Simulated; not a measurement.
**GaP: a line through a two-coordinate scan**

One line of a two-coordinate grid on GaP (P6_3mc, No. 186; 4 atoms in the cell): lattice constant a (and b) is varied, at lattice constant c = 7.077 Å.

Computed with an electronic-structure code (DFT PBEsol, scalar-relativistic, plane waves, PAW, unless a step's input says otherwise).

18 further runs of the same task are left out: 18 set aside as unsound or not needed.

### Step 1. The starting structure

Symmetry: P6_3mc, No. 186, hexagonal system. Conventional cell: a = 3.833 Å, b = 3.833 Å, c = 6.319 Å, α = 90.00°, β = 90.00°, γ = 120.00°. Around Ga (site symmetry 3m) lie 4 P at 2.35 to 2.36 Å. Around P (site symmetry 3m) lie 4 Ga at 2.35 to 2.36 Å.

Coordinates:

```cif
data_structure
_symmetry_space_group_name_H-M 'P6_3mc'
_symmetry_Int_Tables_number 186
_cell_length_a 3.8331
_cell_length_b 3.8331
_cell_length_c 6.3188
_cell_angle_alpha 90.000
_cell_angle_beta 90.000
_cell_angle_gamma 120.000
_cell_volume 80.40
loop_
_atom_site_label
_atom_site_type_symbol
_atom_site_symmetry_multiplicity
_atom_site_Wyckoff_symbol
_atom_site_fract_x
_atom_site_fract_y
_atom_site_fract_z
_atom_site_occupancy
Ga1 Ga 2 b 0.66667 0.33333 0.50006 1
P1 P 2 b 0.66667 0.33333 0.87394 1
```

It goes back to an entry of the Materials Project, which need not be the stable form.

It is the result of an earlier relaxation at this level (volume 20.10 Å³/atom; gap on the mesh: 1.29 eV).

### Step 2. The scan

The energy is mapped over the lattice constants a and c of the conventional cell.

The axes are (1) lattice constant a (and b): 7 values from 3.718 to 3.948 Å; (2) lattice constant c: 7 values from 5.561 to 7.077 Å.

Nothing else is relaxed (fractional coordinates fixed). Energies count from the relaxed crystal. Points are written as (first, second).

### Step 3. The run at (3.718 Å, 7.077 Å)

input.yaml

```yaml
crystal:
  lattice:
    - [3.7181, 0.0, 0.0]
    - [-1.85905, 3.2199690538, 0.0]
    - [0.0, 0.0, 7.0771]
  atoms:
    - { symbol: Ga, position: [0.6666666667, 0.3333333333, 0.5000605431] }
    - { symbol: Ga, position: [0.3333333333, 0.6666666667, 6.05431e-05] }
    - { symbol: P, position: [0.6666666667, 0.3333333333, 0.8739394569] }
    - { symbol: P, position: [0.3333333333, 0.6666666667, 0.3739394569] }
basis:
  ecutwfc: 420
kpoints:
  mp_grid: { grid: [9, 9, 4] }
hamiltonian:
  xc: pbesol
  pseudopotentials: { kind: paw, paw: { folder: soft_1 } }
scf:
  occupations: { method: gaussian, width: 0.05 }
output:
  forces: true
  stress: true
  eigenvalues: true
```

Started as:

```bash
$ dft run input.yaml --threads 1 --pin off --max-ram 2048MiB --backend cpu --events-out ev --progress --plain --runs-dir out
```

The log of the run (excerpt; [...] marks lines left out):

```text
Warning: <dir> the record states the generating functional pbe (its physics header spells it `PBE`), which answers neither for hamiltonian.xc's functional nor for the pbesol family's — results may be inconsistent (PPs are generated against a specific XC)
[...]
Warning: RAYON_NUM_THREADS=1 ignored (pool sized by the plan → 1); use --threads N
[...]
Pseudopotentials: kind: paw
Pseudopotential: Ga, paw, valence charge 13, recommended cutoff 420 eV (normal), <dir>
Pseudopotential: P, paw, valence charge 5, recommended cutoff 420 eV (normal), <dir>
Functional definition: PBEsol
[...]
Crystal: 4 atoms, lattice volume = 84.728 Å³
Basis set: ecut = 420 eV, 1667 PW (Γ), exchange–correlation on 50×50×96 points (8 copies of the dense FFT grid, shifted against one another)
Bands: 22, of which v1, the nominal top of the filled ones, is band 18 counted from 1 (17 counted from 0)
Symmetry: 12 space group operations
Space group: P63mc (ITA 186), of the structure as read, at distance tolerance 4.4e-5 Å
k-points: 36 of 324 (time reversal used)
[...]
SCF iter   1: F=—  HF=-8967.896051 eV  |F-HF|=—  |Δ(HF+E_count)|=         —  Δρ=4.40e-2  dr2=1.41e0  ethr=3.10e-3  ⟨swp⟩=6.8  Hψ=4175  notcnv=0
[...]
SCF iter   8: F=-8967.509349 eV  HF=-8967.509349 eV  |F-HF|=4.27e-8  |Δ(HF+E_count)|=   1.60e-6  Δρ=5.49e-6  dr2=2.66e-8  ethr=2.78e-10  ⟨swp⟩=8.1  Hψ=3981  notcnv=0
[...]
SCF converged after 8 iterations
Free energy (F): -8967.509349 eV
[...]
E sigma→0 (E₀):  -8967.509349 eV
Fermi energy:    6.877641 eV
[...]
--- Forces (eV/Å), atoms counted from 1 ---
  atom   1  Ga     0.00000000     0.00000000     0.36669030
  atom   2  Ga     0.00000000    -0.00000000     0.36669030
  atom   3  P      0.00000000    -0.00000000    -0.36669998
  atom   4  P      0.00000000     0.00000000    -0.36669998
[...]
--- Stress (GPa, compression-positive) ---
        4.753923       0.000000       0.000000
        0.000000       4.753923      -0.000000
        0.000000      -0.000000     -14.432099
  P = ⅓ Tr σ = -1.6414 GPa (-16.414 kbar)
--- Band table (eV; the first three rows and the last of 36) ---
  k-point 0: bands = ["-8.1468", "-8.1075", "-8.1069", "-8.1069", "-8.0987", "-8.0987", "-8.0176", "-8.0176", "-8.0107", "-8.0107", "-5.8261", "-4.5984", "0.1436", "5.7189", "6.0153", "6.0153", "6.7157", "6.7157", "7.0344", "9.0420", "10.2859", "10.8401"]
[...]
```

Run time: 12 s. Hardware: 1 thread of Arm Neoverse N1, shared host; peak memory 0.32 GiB.

That is 145 meV/atom from the zero.

### Step 4. The run at (3.756 Å, 7.077 Å)

input.yaml: that of step 3 with these lines changed.

```diff
@@ -2,4 +2,4 @@
   lattice:
-    - [3.7181, 0.0, 0.0]
-    - [-1.85905, 3.2199690538, 0.0]
+    - [3.7565, 0.0, 0.0]
+    - [-1.87825, 3.2532244293, 0.0]
     - [0.0, 0.0, 7.0771]
```

Started as:

```bash
$ dft run input.yaml --threads 1 --pin off --max-ram 2048MiB --backend cpu --events-out ev --progress --plain --runs-dir out
```

The log of the run (excerpt; [...] marks lines left out):

```text
Warning: <dir> the record states the generating functional pbe (its physics header spells it `PBE`), which answers neither for hamiltonian.xc's functional nor for the pbesol family's — results may be inconsistent (PPs are generated against a specific XC)
[...]
Warning: RAYON_NUM_THREADS=1 ignored (pool sized by the plan → 1); use --threads N
[...]
[... 4 set-up lines as earlier in the session ...]
[...]
Crystal: 4 atoms, lattice volume = 86.487 Å³
Basis set: ecut = 420 eV, 1703 PW (Γ), exchange–correlation on 54×54×96 points (8 copies of the dense FFT grid, shifted against one another)
Bands: 22, of which v1, the nominal top of the filled ones, is band 18 counted from 1 (17 counted from 0)
[... 2 set-up lines as earlier in the session ...]
k-points: 36 of 324 (time reversal used)
[...]
SCF iter   1: F=—  HF=-8967.909404 eV  |F-HF|=—  |Δ(HF+E_count)|=         —  Δρ=4.31e-2  dr2=1.35e0  ethr=3.10e-3  ⟨swp⟩=6.8  Hψ=4181  notcnv=0
[...]
SCF iter   8: F=-8967.547735 eV  HF=-8967.547735 eV  |F-HF|=4.06e-8  |Δ(HF+E_count)|=   1.71e-6  Δρ=5.30e-6  dr2=2.45e-8  ethr=2.78e-10  ⟨swp⟩=8.3  Hψ=4017  notcnv=0
[...]
SCF converged after 8 iterations
Free energy (F): -8967.547735 eV
[...]
E sigma→0 (E₀):  -8967.547735 eV
Fermi energy:    6.623720 eV
[...]
--- Forces (eV/Å), atoms counted from 1 ---
  atom   1  Ga    -0.00000000    -0.00000000     0.27000564
  atom   2  Ga    -0.00000000     0.00000000     0.27000564
  atom   3  P      0.00000000     0.00000000    -0.27001352
  atom   4  P      0.00000000    -0.00000000    -0.27001352
[...]
--- Stress (GPa, compression-positive) ---
        2.287076       0.000000       0.000000
       -0.000000       2.287076      -0.000000
        0.000000       0.000000     -14.569301
  P = ⅓ Tr σ = -3.3317 GPa (-33.317 kbar)
--- Band table (eV; the first three rows and the last of 36) ---
[... band rows left out ...]
[...]
```

Wall time 12 s (1 thread of Arm Neoverse N1, shared host); peak memory 0.32 GiB.

Energy on the map's scale: 135 meV/atom.

### Step 5. Grid point (3.833 Å, 7.077 Å)

input.yaml: that of step 4 with these lines changed.

```diff
@@ -2,4 +2,4 @@
   lattice:
-    - [3.7565, 0.0, 0.0]
-    - [-1.87825, 3.2532244293, 0.0]
+    - [3.8331308375, 0.0, 0.0]
+    - [-1.9165654187, 3.3195886813, 0.0]
     - [0.0, 0.0, 7.0771]
```

Started as:

```bash
$ dft run input.yaml --threads 1 --pin off --max-ram 2048MiB --backend cpu --events-out ev --progress --plain --runs-dir out
```

The log of the run (excerpt; [...] marks lines left out):

```text
[...]
SCF converged after 8 iterations
Free energy (F): -8967.550315 eV
[...]
E sigma→0 (E₀):  -8967.550315 eV
Fermi energy:    6.115985 eV
[...]
--- Forces (eV/Å), atoms counted from 1 ---
  atom   1  Ga     0.00000000    -0.00000000     0.11875240
  atom   2  Ga     0.00000000     0.00000000     0.11875240
  atom   3  P     -0.00000000     0.00000000    -0.11874516
  atom   4  P      0.00000000    -0.00000000    -0.11874516
[...]
--- Stress (GPa, compression-positive) ---
       -1.884600      -0.000000      -0.000000
       -0.000000      -1.884600       0.000000
       -0.000000       0.000000     -14.685247
  P = ⅓ Tr σ = -6.1515 GPa (-61.515 kbar)
--- Band table (eV; the first three rows and the last of 36) ---
  k-point 0: bands = ["-8.7583", "-8.7252", "-8.7238", "-8.7238", "-8.7159", "-8.7159", "-8.6534", "-8.6534", "-8.6471", "-8.6471", "-6.0944", "-4.8691", "-0.2687", "5.1999", "5.1999", "5.2071", "5.9207", "5.9207", "6.3069", "7.7995", "9.3410", "9.9540"]
[...]
```

It took 12 s on 1 thread of Arm Neoverse N1, shared host; peak memory 0.32 GiB.

Energy on the map's scale: 135 meV/atom.

### Step 6. The run at (3.872 Å, 7.077 Å)

input.yaml: that of step 5 with these lines changed.

```diff
@@ -2,4 +2,4 @@
   lattice:
-    - [3.8331308375, 0.0, 0.0]
-    - [-1.9165654187, 3.3195886813, 0.0]
+    - [3.8715, 0.0, 0.0]
+    - [-1.93575, 3.3528173508, 0.0]
     - [0.0, 0.0, 7.0771]
```

Started as:

```bash
$ dft run input.yaml --threads 1 --pin off --max-ram 2048MiB --backend cpu --events-out ev --progress --plain --runs-dir out
```

The log of the run (excerpt; [...] marks lines left out):

```text
Warning: <dir> the record states the generating functional pbe (its physics header spells it `PBE`), which answers neither for hamiltonian.xc's functional nor for the pbesol family's — results may be inconsistent (PPs are generated against a specific XC)
[...]
Warning: RAYON_NUM_THREADS=1 ignored (pool sized by the plan → 1); use --threads N
[...]
[... 4 set-up lines as earlier in the session ...]
[...]
Crystal: 4 atoms, lattice volume = 91.864 Å³
Basis set: ecut = 420 eV, 1823 PW (Γ), exchange–correlation on 54×54×96 points (8 copies of the dense FFT grid, shifted against one another)
Bands: 22, of which v1, the nominal top of the filled ones, is band 18 counted from 1 (17 counted from 0)
[... 1 set-up line as earlier in the session ...]
Space group: P63mc (ITA 186), of the structure as read, at distance tolerance 4.5e-5 Å
k-points: 36 of 324 (time reversal used)
[...]
SCF iter   1: F=—  HF=-8967.818353 eV  |F-HF|=—  |Δ(HF+E_count)|=         —  Δρ=4.06e-2  dr2=1.19e0  ethr=3.10e-3  ⟨swp⟩=6.5  Hψ=4107  notcnv=0
[...]
SCF iter   8: F=-8967.518864 eV  HF=-8967.518864 eV  |F-HF|=3.85e-8  |Δ(HF+E_count)|=   2.17e-6  Δρ=5.21e-6  dr2=2.21e-8  ethr=2.78e-10  ⟨swp⟩=8.8  Hψ=4149  notcnv=0
[...]
SCF converged after 8 iterations
Free energy (F): -8967.518864 eV
[...]
E sigma→0 (E₀):  -8967.518864 eV
Fermi energy:    5.861478 eV
[...]
--- Forces (eV/Å), atoms counted from 1 ---
  atom   1  Ga     0.00000000     0.00000000     0.06125263
  atom   2  Ga     0.00000000    -0.00000000     0.06125263
  atom   3  P      0.00000000    -0.00000000    -0.06124296
  atom   4  P     -0.00000000     0.00000000    -0.06124296
[...]
--- Stress (GPa, compression-positive) ---
       -3.638180      -0.000000      -0.000000
       -0.000000      -3.638180      -0.000000
       -0.000000       0.000000     -14.677029
  P = ⅓ Tr σ = -7.3178 GPa (-73.178 kbar)
--- Band table (eV; the first three rows and the last of 36) ---
[... band rows left out ...]
[...]
```

Run time: 12 s. Hardware: 1 thread of Arm Neoverse N1, shared host; peak memory 0.32 GiB.

Energy on the map's scale: 142 meV/atom.

### Step 7. Point (3.910 Å, 7.077 Å)

input.yaml: that of step 6 with these lines changed.

```diff
@@ -2,4 +2,4 @@
   lattice:
-    - [3.8715, 0.0, 0.0]
-    - [-1.93575, 3.3528173508, 0.0]
+    - [3.9098, 0.0, 0.0]
+    - [-1.9549, 3.3859861237, 0.0]
     - [0.0, 0.0, 7.0771]
```

Started as:

```bash
$ dft run input.yaml --threads 1 --pin off --max-ram 2048MiB --backend cpu --events-out ev --progress --plain --runs-dir out
```

The log of the run (excerpt; [...] marks lines left out):

```text
[...]
SCF converged after 8 iterations
Free energy (F): -8967.468348 eV
[...]
E sigma→0 (E₀):  -8967.468348 eV
Fermi energy:    5.608081 eV
[...]
--- Forces (eV/Å), atoms counted from 1 ---
  atom   1  Ga     0.00000000     0.00000000     0.01439150
  atom   2  Ga    -0.00000000    -0.00000000     0.01439150
  atom   3  P     -0.00000000    -0.00000000    -0.01438241
  atom   4  P      0.00000000     0.00000000    -0.01438241
[...]
--- Stress (GPa, compression-positive) ---
       -5.190658       0.000000      -0.000000
       -0.000000      -5.190658       0.000000
       -0.000000       0.000000     -14.632668
  P = ⅓ Tr σ = -8.3380 GPa (-83.380 kbar)
--- Band table (eV; the first three rows and the last of 36) ---
  k-point 0: bands = ["-9.1467", "-9.1169", "-9.1148", "-9.1148", "-9.1072", "-9.1072", "-9.0548", "-9.0548", "-9.0487", "-9.0487", "-6.2631", "-5.0410", "-0.5335", "4.7071", "4.7071", "4.8708", "5.4412", "5.4412", "5.7699", "7.0429", "8.8469", "9.4083"]
[...]
```

It took 13 s on 1 thread of Arm Neoverse N1, shared host; peak memory 0.32 GiB.

Energy on the map's scale: 155 meV/atom.

### Step 8. Grid point (3.948 Å, 7.077 Å)

input.yaml: that of step 7 with these lines changed.

```diff
@@ -2,4 +2,4 @@
   lattice:
-    - [3.9098, 0.0, 0.0]
-    - [-1.9549, 3.3859861237, 0.0]
+    - [3.9481, 0.0, 0.0]
+    - [-1.97405, 3.4191548967, 0.0]
     - [0.0, 0.0, 7.0771]
```

Started as:

```bash
$ dft run input.yaml --threads 1 --pin off --max-ram 2048MiB --backend cpu --events-out ev --progress --plain --runs-dir out
```

The log of the run (excerpt; [...] marks lines left out):

```text
Warning: <dir> the record states the generating functional pbe (its physics header spells it `PBE`), which answers neither for hamiltonian.xc's functional nor for the pbesol family's — results may be inconsistent (PPs are generated against a specific XC)
[...]
Warning: RAYON_NUM_THREADS=1 ignored (pool sized by the plan → 1); use --threads N
[...]
[... 4 set-up lines as earlier in the session ...]
[...]
Crystal: 4 atoms, lattice volume = 95.535 Å³
Basis set: ecut = 420 eV, 1907 PW (Γ), exchange–correlation on 54×54×96 points (8 copies of the dense FFT grid, shifted against one another)
Bands: 22, of which v1, the nominal top of the filled ones, is band 18 counted from 1 (17 counted from 0)
[... 1 set-up line as earlier in the session ...]
Space group: P63mc (ITA 186), of the structure as read, at distance tolerance 4.6e-5 Å
k-points: 36 of 324 (time reversal used)
[...]
SCF iter   1: F=—  HF=-8967.667485 eV  |F-HF|=—  |Δ(HF+E_count)|=         —  Δρ=3.91e-2  dr2=1.11e0  ethr=3.10e-3  ⟨swp⟩=6.5  Hψ=4092  notcnv=0
[...]
SCF iter   8: F=-8967.400511 eV  HF=-8967.400511 eV  |F-HF|=4.08e-8  |Δ(HF+E_count)|=   2.40e-6  Δρ=5.09e-6  dr2=2.26e-8  ethr=2.78e-10  ⟨swp⟩=8.8  Hψ=4146  notcnv=0
[...]
SCF converged after 8 iterations
Free energy (F): -8967.400511 eV
[...]
E sigma→0 (E₀):  -8967.400511 eV
Entropy (-TS):   -0.000000 eV (-0.000 meV/atom)
Fermi energy:    5.356446 eV
[...]
--- Forces (eV/Å), atoms counted from 1 ---
  atom   1  Ga    -0.00000000    -0.00000000    -0.02302989
  atom   2  Ga    -0.00000000     0.00000000    -0.02302989
  atom   3  P      0.00000000     0.00000000     0.02304009
  atom   4  P      0.00000000    -0.00000000     0.02304009
[...]
--- Stress (GPa, compression-positive) ---
       -6.561490       0.000000      -0.000000
       -0.000000      -6.561490       0.000000
        0.000000       0.000000     -14.556408
  P = ⅓ Tr σ = -9.2265 GPa (-92.265 kbar)
--- Band table (eV; the first three rows and the last of 36) ---
[... band rows left out ...]
[...]
```

It took 12 s on 1 thread of Arm Neoverse N1, shared host; peak memory 0.32 GiB.

That is 172 meV/atom from the zero.

### Step 9. The line in numbers

| lattice constant a (and b) (Å) | step | energy (meV/atom) | slope (meV/atom per Å) | pressure (GPa) | band gap on the k-mesh (eV) | largest force on an atom (eV/Å) |
| --- | --- | --- | --- | --- | --- | --- |
| 3.718 | 3 | 145 | −338 | −1.6 | 0.319 | 0.37 |
| 3.756 | 4 | 135 | −164 | −3.3 | 0.364 | 0.27 |
| 3.795 | – | 132 | −6 | −4.8 | 0.386 | 0.19 |
| 3.833 | 5 | 135 | 138 | −6.2 | 0.386 | 0.12 |
| 3.872 | 6 | 142 | 269 | −7.3 | 0.366 | 0.06 |
| 3.910 | 7 | 155 | 388 | −8.3 | 0.329 | 0.01 |
| 3.948 | 8 | 172 | 495 | −9.2 | 0.276 | 0.02 |

Energies count from the relaxed crystal. Rows without a step come from runs not printed here or follow by symmetry. Slopes come from the forces (and the stress, where the cell changes), not from differences of energies.

In words: The lowest point of the line is at 3.795 Å, 132 meV/atom from the zero. A fit to energies and slopes at the lowest point and its two neighbours puts the minimum at 3.7963 Å, with a curvature of about 3900 meV/atom per Å². The highest point computed, at 3.948 Å, lies 40 meV/atom above the lowest. This is one cut through a surface in two coordinates; the map's lowest point lies off it. The gap on the mesh closes on part of the grid.

These are semilocal Kohn-Sham gaps, which aren't the measured quantity. Such gaps usually fall short of the measured ones.
